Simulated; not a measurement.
# Fe2O3 (R-3c): from the first guess to the electronic structure, part 2 of 2

Task: find the zero-pressure cell of Fe2O3 (R-3c) and describe its electrons.

DFT PBE, scalar-relativistic, plane waves, PAW. Earlier steps stand in the parts before. Spin polarisation is switched off on purpose; where the compound carries moments, volume, stiffness and gap are then not the real material's.

**3. Full relaxation once more, on the mesh of the new cell**

File input.yaml:

```yaml
crystal:
  lattice:
    - [2.3645824173, 1.3651922952, 4.4796621225]
    - [-2.3645824173, 1.3651922952, 4.4796621225]
    - [0.0, -2.7303845903, 4.4796621225]
  atoms:
    - { symbol: Fe, position: [0.3466471287, 0.3466471287, 0.3466471287] }
    - { symbol: Fe, position: [0.1533528713, 0.1533528713, 0.1533528713] }
    - { symbol: Fe, position: [0.6533528713, 0.6533528713, 0.6533528713] }
    - { symbol: Fe, position: [0.8466471287, 0.8466471287, 0.8466471287] }
    - { symbol: O, position: [0.5654375158, 0.9345624842, 0.25] }
    - { symbol: O, position: [0.25, 0.5654375158, 0.9345624842] }
    - { symbol: O, position: [0.9345624842, 0.25, 0.5654375158] }
    - { symbol: O, position: [0.4345624842, 0.0654375158, 0.75] }
    - { symbol: O, position: [0.75, 0.4345624842, 0.0654375158] }
    - { symbol: O, position: [0.0654375158, 0.75, 0.4345624842] }
basis:
  ecutwfc: 420
  ecutrho_ratio: 4
kpoints:
  mp_grid: { grid: [6, 6, 6] }
hamiltonian:
  xc: pbe
scf:
  occupations: { method: gaussian, width: 0.05 }
output:
  forces: true
  stress: true
  eigenvalues: true
relax:
  f_tol: 0.01
  max_steps: 30
  cell: { stress_tol: 0.04 }
```

On the command line:

```sh
$ dft run input.yaml --threads 1 --pin off --max-ram 2560MiB --backend cpu --events-out ev --progress --plain --runs-dir out
```

Output, cut to the lines that bear on the results:

```text
Warning: RAYON_NUM_THREADS=1 ignored (pool sized by the plan → 1); use --threads N
[...]
Pseudopotentials: kind: paw
Pseudopotential: Fe, paw, valence charge 16, recommended cutoff 420 eV (normal), Fe.paw
Pseudopotential: O, paw, valence charge 6, recommended cutoff 420 eV (normal), O.paw
Functional definition: PBE
[...]
Crystal: 10 atoms, lattice volume = 86.765 Å³
Basis set: ecut = 420 eV, 1707 PW (Γ), exchange–correlation on 72×72×72 points (8 copies of the dense FFT grid, shifted against one another)
Bands: 60, of which v1, the nominal top of the filled ones, is band 50 counted from 1 (49 counted from 0)
Symmetry: 12 space group operations
Space group: R-3c (ITA 167), of the structure as read, at distance tolerance 4.4e-5 Å
k-points: 32 of 216
[...]
SCF iter   1: F=—  HF=-21323.030403 eV  |F-HF|=—  |Δ(HF+E_count)|=         —  Δρ=9.55e-3  dr2=1.94e-2  ethr=1.77e-3  ⟨swp⟩=6.8  Hψ=6774  notcnv=0  defer=15
[...]
  cell:  # Å, volume = 86.7650 Å³
    - [2.364582417315117, 1.3651922951746054, 4.47966212249492]
    - [-2.364582417315117, 1.3651922951746054, 4.47966212249492]
    - [0.0, -2.7303845902992108, 4.479662122510158]
  atoms:
    - { symbol: Fe, position: [0.34664712869999986, 0.34664712869999986, 0.3466471286999999] }
    - { symbol: Fe, position: [0.1533528713, 0.1533528713, 0.1533528713] }
    - { symbol: Fe, position: [0.6533528712999999, 0.6533528712999999, 0.6533528712999999] }
    - { symbol: Fe, position: [0.8466471286999999, 0.8466471286999999, 0.8466471286999999] }
    - { symbol: O, position: [0.5654375158, 0.9345624842, 0.24999999999999994] }
    - { symbol: O, position: [0.25, 0.5654375158, 0.9345624842] }
    - { symbol: O, position: [0.9345624841999998, 0.24999999999999983, 0.5654375157999999] }
    - { symbol: O, position: [0.43456248419999993, 0.06543751579999996, 0.75] }
    - { symbol: O, position: [0.75, 0.4345624842, 0.0654375157999999] }
    - { symbol: O, position: [0.06543751580000001, 0.75, 0.4345624841999999] }
```

Run time: 29 s. Hardware: 1 thread of Intel Xeon Platinum 8259CL at 2.50GHz (Skylake/Cascade Lake), shared host; peak memory 0.5 GiB.

Relaxation path:

```tsv
step	energy from step 1 (meV/atom)	largest force component (eV/Å)	pressure (GPa)	volume (Å³/atom)
1	0.0	0.001	-0.02	8.677
2	0.0	0.001	-0.02	8.677
```

Step 1 is the start. Step 2 repeats the geometry before it on a plane-wave basis chosen anew for the final cell, which leaves the energy as it was. The run keeps the 12 symmetry operations that it found, so it can't reach a distortion that breaks them.

This gives: volume 8.677 Å³/atom, pressure -0.02 GPa, a metal on this mesh.

**4. The cell, before and after**

The cell before and after:

| cell as typed | before | after | change |
| --- | --- | --- | --- |
| a (Å) | 5.435 | 5.246 | -3.5 % |
| b (Å) | 5.435 | 5.246 | -3.5 % |
| c (Å) | 5.435 | 5.246 | -3.5 % |
| α (°) | 55.23 | 53.58 | -1.65° |
| β (°) | 55.23 | 53.58 | -1.65° |
| γ (°) | 55.23 | 53.58 | -1.65° |
| volume (Å³/atom) | 10.091 | 8.677 | -14.0 % |
| shortest distance (Å) | 1.946 | 1.874 | -3.7 % |
| space group | R-3c | R-3c | same |

**5. Bands and density of states at the final cell**

input.yaml: that of step 3 with these lines changed.

```diff
@@ -21,2 +21,8 @@
   mp_grid: { grid: [6, 6, 6] }
+  band_path:
+    path:
+      - [[0.0, 0.0, 0.0], [0.5, 0.5, 0.5], [0.77141691, 0.22858309, 0.5]]
+      - [[0.5, -0.22858309, 0.22858309], [0.5, 0.0, 0.0], [0.0, 0.0, 0.0], [0.36429155, -0.36429155, 0.0]]
+      - [[0.63570845, 0.0, 0.36429155], [0.5, 0.0, 0.5], [0.0, 0.0, 0.0]]
+    npoints: 10
 hamiltonian:
@@ -25,2 +31,3 @@
   occupations: { method: gaussian, width: 0.05 }
+  n_extra_bands: 31
 output:
@@ -29,5 +36,4 @@
   eigenvalues: true
-relax:
-  f_tol: 0.01
-  max_steps: 30
-  cell: { stress_tol: 0.04 }
+  populations: true
+  dos: { projected: true, de: 0.02, nscf_kmesh: { grid: [9, 9, 9] } }
+  bader: false
```

On the command line:

```sh
$ dft run input.yaml --threads 1 --pin off --max-ram 2560MiB --backend cpu --events-out ev --progress --plain --runs-dir out
```

Output:

```text
Warning: RAYON_NUM_THREADS=1 ignored (pool sized by the plan → 1); use --threads N
scf.n_extra_bands = 31 over 50 filled bands (N_el = 100.0): the run solves 81 bands
[... 9 set-up lines as earlier in the session ...]
Crystal: 10 atoms, lattice volume = 86.765 Å³
Basis set: ecut = 420 eV, 1707 PW (Γ), exchange–correlation on 72×72×72 points (8 copies of the dense FFT grid, shifted against one another)
Bands: 81, of which v1, the nominal top of the filled ones, is band 50 counted from 1 (49 counted from 0)
[... 2 set-up lines as earlier in the session ...]
k-points: 32 of 216
[... 8 set-up lines as earlier in the session ...]
SCF iter   1: F=—  HF=-21323.030609 eV  |F-HF|=—  |Δ(HF+E_count)|=         —  Δρ=9.54e-3  dr2=1.94e-2  ethr=1.77e-3  ⟨swp⟩=6.1  Hψ=10689  notcnv=0  defer=66
preconditioner: auto → LDOS  [metal: Δε(μ)=0.009 eV  Ē_g=17.212 eV  σ=0.050 eV  W_gap=0.10  n_scr=26 (ndim 8)  ℏωp=32.9 eV  f_vac=0.028  D(μ)=14.79/eV (n_scr^D=264)  β→1.0]
SCF iter   2: F=—  HF=-21323.040617 eV  |F-HF|=—  |Δ(HF+E_count)|=   1.00e-2  Δρ=1.38e-2  dr2=4.13e-2  ethr=1.94e-5  ⟨swp⟩=2.0  Hψ=4798  notcnv=0  defer=664
SCF iter   3: F=—  HF=-21323.027091 eV  |F-HF|=—  |Δ(HF+E_count)|=   1.35e-2  Δρ=2.76e-3  dr2=1.97e-3  ethr=1.94e-5  ⟨swp⟩=2.5  Hψ=3293  notcnv=0  defer=664
SCF iter   4: F=—  HF=-21323.026553 eV  |F-HF|=—  |Δ(HF+E_count)|=   5.39e-4  Δρ=6.21e-4  dr2=2.48e-4  ethr=1.97e-6  ⟨swp⟩=2.1  Hψ=2861  notcnv=0  defer=664
SCF iter   5: F=—  HF=-21323.026515 eV  |F-HF|=—  |Δ(HF+E_count)|=   3.81e-5  Δρ=2.37e-4  dr2=3.81e-5  ethr=2.48e-7  ⟨swp⟩=2.0  Hψ=2800  notcnv=0  defer=664
SCF iter   6: F=—  HF=-21323.026528 eV  |F-HF|=—  |Δ(HF+E_count)|=   1.35e-5  Δρ=9.00e-5  dr2=5.18e-6  ethr=3.81e-8  ⟨swp⟩=2.0  Hψ=2632  notcnv=0  defer=664
SCF iter   7: F=-21323.026527 eV  HF=-21323.026527 eV  |F-HF|=1.63e-8  |Δ(HF+E_count)|=   1.02e-6  Δρ=1.49e-5  dr2=9.63e-8  ethr=1.00e-10  ⟨swp⟩=8.7  Hψ=14780  notcnv=0
SCF 1 converged in 7 iterations: F = -21323.026527 eV  dr2 = 9.63e-8
NSCF: frozen V_eff on 73 k-points
NSCF: frozen V_eff on 85 k-points
SCF converged after 7 iterations
Free energy (F): -21323.026527 eV
Harris-Foulkes:  -21323.026527 eV  (|F-HF|=1.63e-8)
Internal energy: -21323.008243 eV  (E = F + TS)
E sigma→0 (E₀):  -21323.017385 eV
Entropy (-TS):   -0.018284 eV (-1.828 meV/atom)
Fermi energy:    13.799320 eV
--- Per-component energies (eV) ---
  E_band       = -1051.452314
  E_kinetic    = 2446.128860
  E_local      = -11492.096283  (includes V_loc(G=0)·N_el)
  E_nonlocal   = 1160.090556
  E_hartree    = 4694.602221
  E_xc         = -910.728911
  E_vxc        = -1168.117362  (∫ρ·V_xc dr)
  E_paw        = -6401.127949  (= ΣΔE_a)
  E_vpaw       = -1386.655437  (= ΣTr[D̂ρ^β])
  E_aug_tail   = 0.017726  (compensation charges beyond the density's cutoff)
  E_ewald      = -10819.894461
  E_smearing   = -0.018284  (= −TS)
  E_closure    = -0.000000  (closes the sum)
  Σ components = -21323.026527   (vs F -21323.026527, Δ=0.00e0)
--- Forces (eV/Å), atoms counted from 1 ---
  atom   1  Fe    -0.00000000     0.00000000     0.00051129
  atom   2  Fe    -0.00000000    -0.00000000    -0.00051129
  atom   3  Fe     0.00000000    -0.00000000    -0.00051129
  atom   4  Fe     0.00000000     0.00000000     0.00051129
  atom   5  O      0.00044291     0.00000000     0.00000000
  atom   6  O     -0.00022146     0.00038358    -0.00000000
  atom   7  O     -0.00022146    -0.00038358     0.00000000
  atom   8  O     -0.00044291     0.00000000    -0.00000000
  atom   9  O      0.00022146    -0.00038358     0.00000000
  atom  10  O      0.00022146     0.00038358    -0.00000000
  max |Σ_I F_I| component: 7.08e-18 eV/Å
--- Stress (GPa, compression-positive) ---
       -0.019272       0.000000       0.000000
        0.000000      -0.019272       0.000000
        0.000000       0.000000      -0.016514
  P = ⅓ Tr σ = -0.0184 GPa (-0.184 kbar)
--- Band table (eV; the first three rows and the last of 32) ---
  k-point 0: bands = ["-73.6006", "-73.5895", "-73.5867", "-73.5771", "-39.8436", "-39.8170", "-39.7347", "-39.7264", "-39.6641", "-39.6641", "-39.6524", "-39.6524", "-39.5901", "-39.5901", "-39.5877", "-39.5877", "-7.2817", "-5.4087", "-5.3254", "-5.3254", "-5.1534", "-5.1534", "5.4186", "6.6131", "6.6131", "6.6754", "6.7605", "6.7605", "7.7715", "7.7715", "7.8358", "7.9674", "7.9674", "8.5089", "9.2435", "9.9221", "9.9221", "10.7383", "10.9637", "10.9637", "12.1282", "12.6018", "12.6018", "12.8996", "12.8996", "12.9296", "12.9296", "13.1161", "13.8712", "14.0142", "14.0142", "14.1547", "14.8422", "14.8422", "14.9182", "14.9182", "16.5405", "16.5405", "16.7328", "16.7328", "19.6102", "23.1931", "26.0548", "26.3521", "26.3521", "26.6793", "27.4237", "27.4237", "27.5172", "27.6910", "27.6910", "28.1861", "28.3876", "29.0579", "29.0579", "32.5311", "33.1808", "33.4031", "33.4031", "35.8687", "36.5494"]
  k-point 1: bands = ["-73.5997", "-73.5893", "-73.5870", "-73.5780", "-39.8414", "-39.8183", "-39.7347", "-39.7277", "-39.6645", "-39.6620", "-39.6546", "-39.6478", "-39.5936", "-39.5910", "-39.5885", "-39.5864", "-7.1460", "-5.4338", "-5.3598", "-5.3336", "-5.2457", "-5.1848", "5.5733", "6.3327", "6.6206", "6.6443", "6.6795", "7.0868", "7.6422", "7.7700", "7.8387", "8.0298", "8.1920", "8.9573", "9.1370", "9.8678", "9.9056", "10.3722", "10.6205", "10.7537", "12.1877", "12.5096", "12.8014", "12.9288", "12.9728", "13.0001", "13.0509", "13.2171", "13.8366", "13.8752", "13.9625", "14.1588", "14.8413", "14.8576", "15.0374", "15.1355", "16.3662", "16.3895", "16.6162", "16.6360", "20.1338", "23.7354", "25.4057", "25.4668", "25.8436", "26.3829", "27.1396", "27.4779", "28.0170", "28.0519", "28.3553", "28.6546", "28.7592", "29.3940", "29.5806", "31.8058", "32.3716", "33.6270", "33.7439", "35.3875", "35.7003"]
  k-point 2: bands = ["-73.5971", "-73.5907", "-73.5859", "-73.5802", "-39.8357", "-39.8221", "-39.7346", "-39.7308", "-39.6650", "-39.6600", "-39.6536", "-39.6383", "-39.6054", "-39.5957", "-39.5854", "-39.5841", "-6.7701", "-5.7302", "-5.3745", "-5.3533", "-5.3340", "-5.2566", "5.8283", "6.2838", "6.3905", "6.7585", "6.8413", "7.2350", "7.6262", "7.8515", "7.9087", "8.2686", "8.4744", "8.8268", "9.2286", "9.4263", "9.6863", "9.9668", "10.3740", "10.5126", "12.2343", "12.3530", "13.0438", "13.1138", "13.1316", "13.1806", "13.3490", "13.4418", "13.6268", "13.7156", "13.7866", "14.0281", "15.0719", "15.0753", "15.2426", "15.5438", "15.9139", "15.9867", "16.3145", "16.3970", "21.4049", "24.2139", "24.4833", "24.8229", "25.0451", "26.3246", "27.3148", "27.7304", "27.7331", "28.0743", "28.6952", "29.6593", "29.7886", "30.1431", "30.4669", "30.6034", "31.8954", "32.7896", "33.8554", "34.5663", "34.6158"]
  k-point 31: bands = ["-73.5963", "-73.5963", "-73.5807", "-73.5807", "-39.8244", "-39.8244", "-39.7366", "-39.7366", "-39.6596", "-39.6596", "-39.6596", "-39.6596", "-39.5876", "-39.5876", "-39.5876", "-39.5876", "-6.4417", "-6.4417", "-5.2415", "-5.2415", "-5.2415", "-5.2415", "6.7935", "6.7935", "6.8369", "6.8369", "6.8369", "6.8369", "7.7010", "7.7010", "7.8243", "7.8243", "7.8243", "7.8243", "9.4914", "9.4914", "10.0760", "10.0760", "10.0760", "10.0760", "12.8534", "12.8534", "12.8534", "12.8534", "13.2433", "13.2433", "13.4604", "13.4604", "13.5861", "13.5861", "13.5861", "13.5861", "15.3716", "15.3716", "15.3716", "15.3716", "16.0297", "16.0297", "16.0297", "16.0297", "22.0785", "22.0785", "26.6339", "26.6339", "26.7651", "26.7651", "26.7651", "26.7651", "27.8927", "27.8927", "29.1357", "29.1357", "29.1357", "29.1357", "29.5097", "29.5097", "31.3914", "31.3914", "34.8777", "34.8777", "34.8777"]
--- Löwdin populations: 10 sites ---
  site symbol       q [e]
     0     Fe     15.0408
     1     Fe     15.0408
     2     Fe     15.0408
     3     Fe     15.0408
     4      O      6.5838
     5      O      6.5838
     6      O      6.5838
     7      O      6.5838
     8      O      6.5838
     9      O      6.5838
  spilling = 0.003340 (of n_electrons = 100.000000)
```

It took 64 s on 1 thread of Intel Xeon Platinum 8259CL at 2.50GHz (Skylake/Cascade Lake), shared host; peak memory 0.65 GiB.

In short: volume 8.677 Å³/atom, pressure -0.02 GPa, metallic.

From the band file, the three levels under and over the Fermi level at the path's corners (eV, zero at the Fermi level):

```tsv
point	filled	empty
Γ	-0.87 -0.87 -0.68	0.07 0.21 0.21
T	-0.21 -0.21 -0.21	1.57 1.57 1.57
H2	-0.22 -0.14 -0.14	0.10 0.10 0.99
H0	-0.22 -0.14 -0.14	0.10 0.10 0.99
L	-0.22 -0.01 -0.01	1.51 1.51 1.74
S0	-0.21 -0.10 -0.03	0.04 0.09 0.96
S2	-0.21 -0.10 -0.03	0.04 0.09 0.96
F	-0.54 -0.34 -0.20	0.07 0.09 0.18
```

Bands that cross the Fermi level on the path (counted from 0), with the number of crossings: 48: 4, 49: 6, 50: 6, 51: 4.

Counts of states by energy window, in eV from the Fermi level:

```tsv
from	to	total	Fe 3d	O 2p
-7	-6	7.78	2.08	5.48
-6	-5	7.97	2.40	5.40
-5	-4	7.02	1.29	5.55
-4	-3	6.35	1.04	5.19
-3	-2	0.09	0.01	0.08
-2	-1	4.36	4.00	0.30
-1	0	14.94	13.17	1.55
0	1	4.97	3.98	0.89
1	2	8.00	5.42	2.03
2	3	7.74	4.48	3.05
3	4	0.00	0.00	0.00
4	5	0.00	0.00	0.00
5	6	0.00	0.00	0.00
```

Below -7 eV the file holds 6.8 more states, down to its end at -10 eV.

The projection uses the shells of the potentials' files: it has no valence p orbitals on Fe, so such weight is missing from the shares.

**6. Results**

This closing draws on all 2 parts. Changes of volume or cell count from the first structure of part 1.

| quantity | value |
| --- | --- |
| space group | R-3c (No. 167) |
| conventional cell | a = 4.729 Å, b = 4.729 Å, c = 13.439 Å, α = 90.00°, β = 90.00°, γ = 120.00° |
| volume | 8.677 Å³/atom |
| pressure | -0.02 GPa |
| gap | none (metal) |
| states at the Fermi level | 13 per eV per cell |

In words: From the first run shown, the volume went from 10.09 to 8.68 Å³/atom (-14.0 %) in 2 runs, where the pressure is zero within 0.02 GPa. There is no gap at this level of theory; the largest share of the states at the Fermi level is Fe 3d (83 % of the projected weight). Against the measured lattice constant a of Fe2O3, 5.0351 Å (quoted in “Strong shape dependence of the Morin transition in alpha-Fe2O3 single-crystalline nanostructures”, 2013, arxiv:1310.0813), the calculated 4.729 Å is off by -6.1 %. 2 values of this kind are on record (5.0351 to 5.038 Å); this one was drawn at random. 1 more, off the median of the measured values, is set aside. The calculation is for 0 K without zero-point motion. A measured lattice constant c of Fe2O3 is 13.7438 Å (powder; quoted in “The Relationship between the Structural Characteristics of α-Fe2O3 Catalysts and Their Lattice Oxygen Reactivity Regarding Hydrogen”, 2023, pmc:10304495); the calculated 13.439 Å misses it by -2.2 %. 3 values of this kind are on record (13.7438 to 13.77 Å); this one was drawn at random among those near their median, those with a stated uncertainty first. Spin polarisation wasn't allowed in this run.
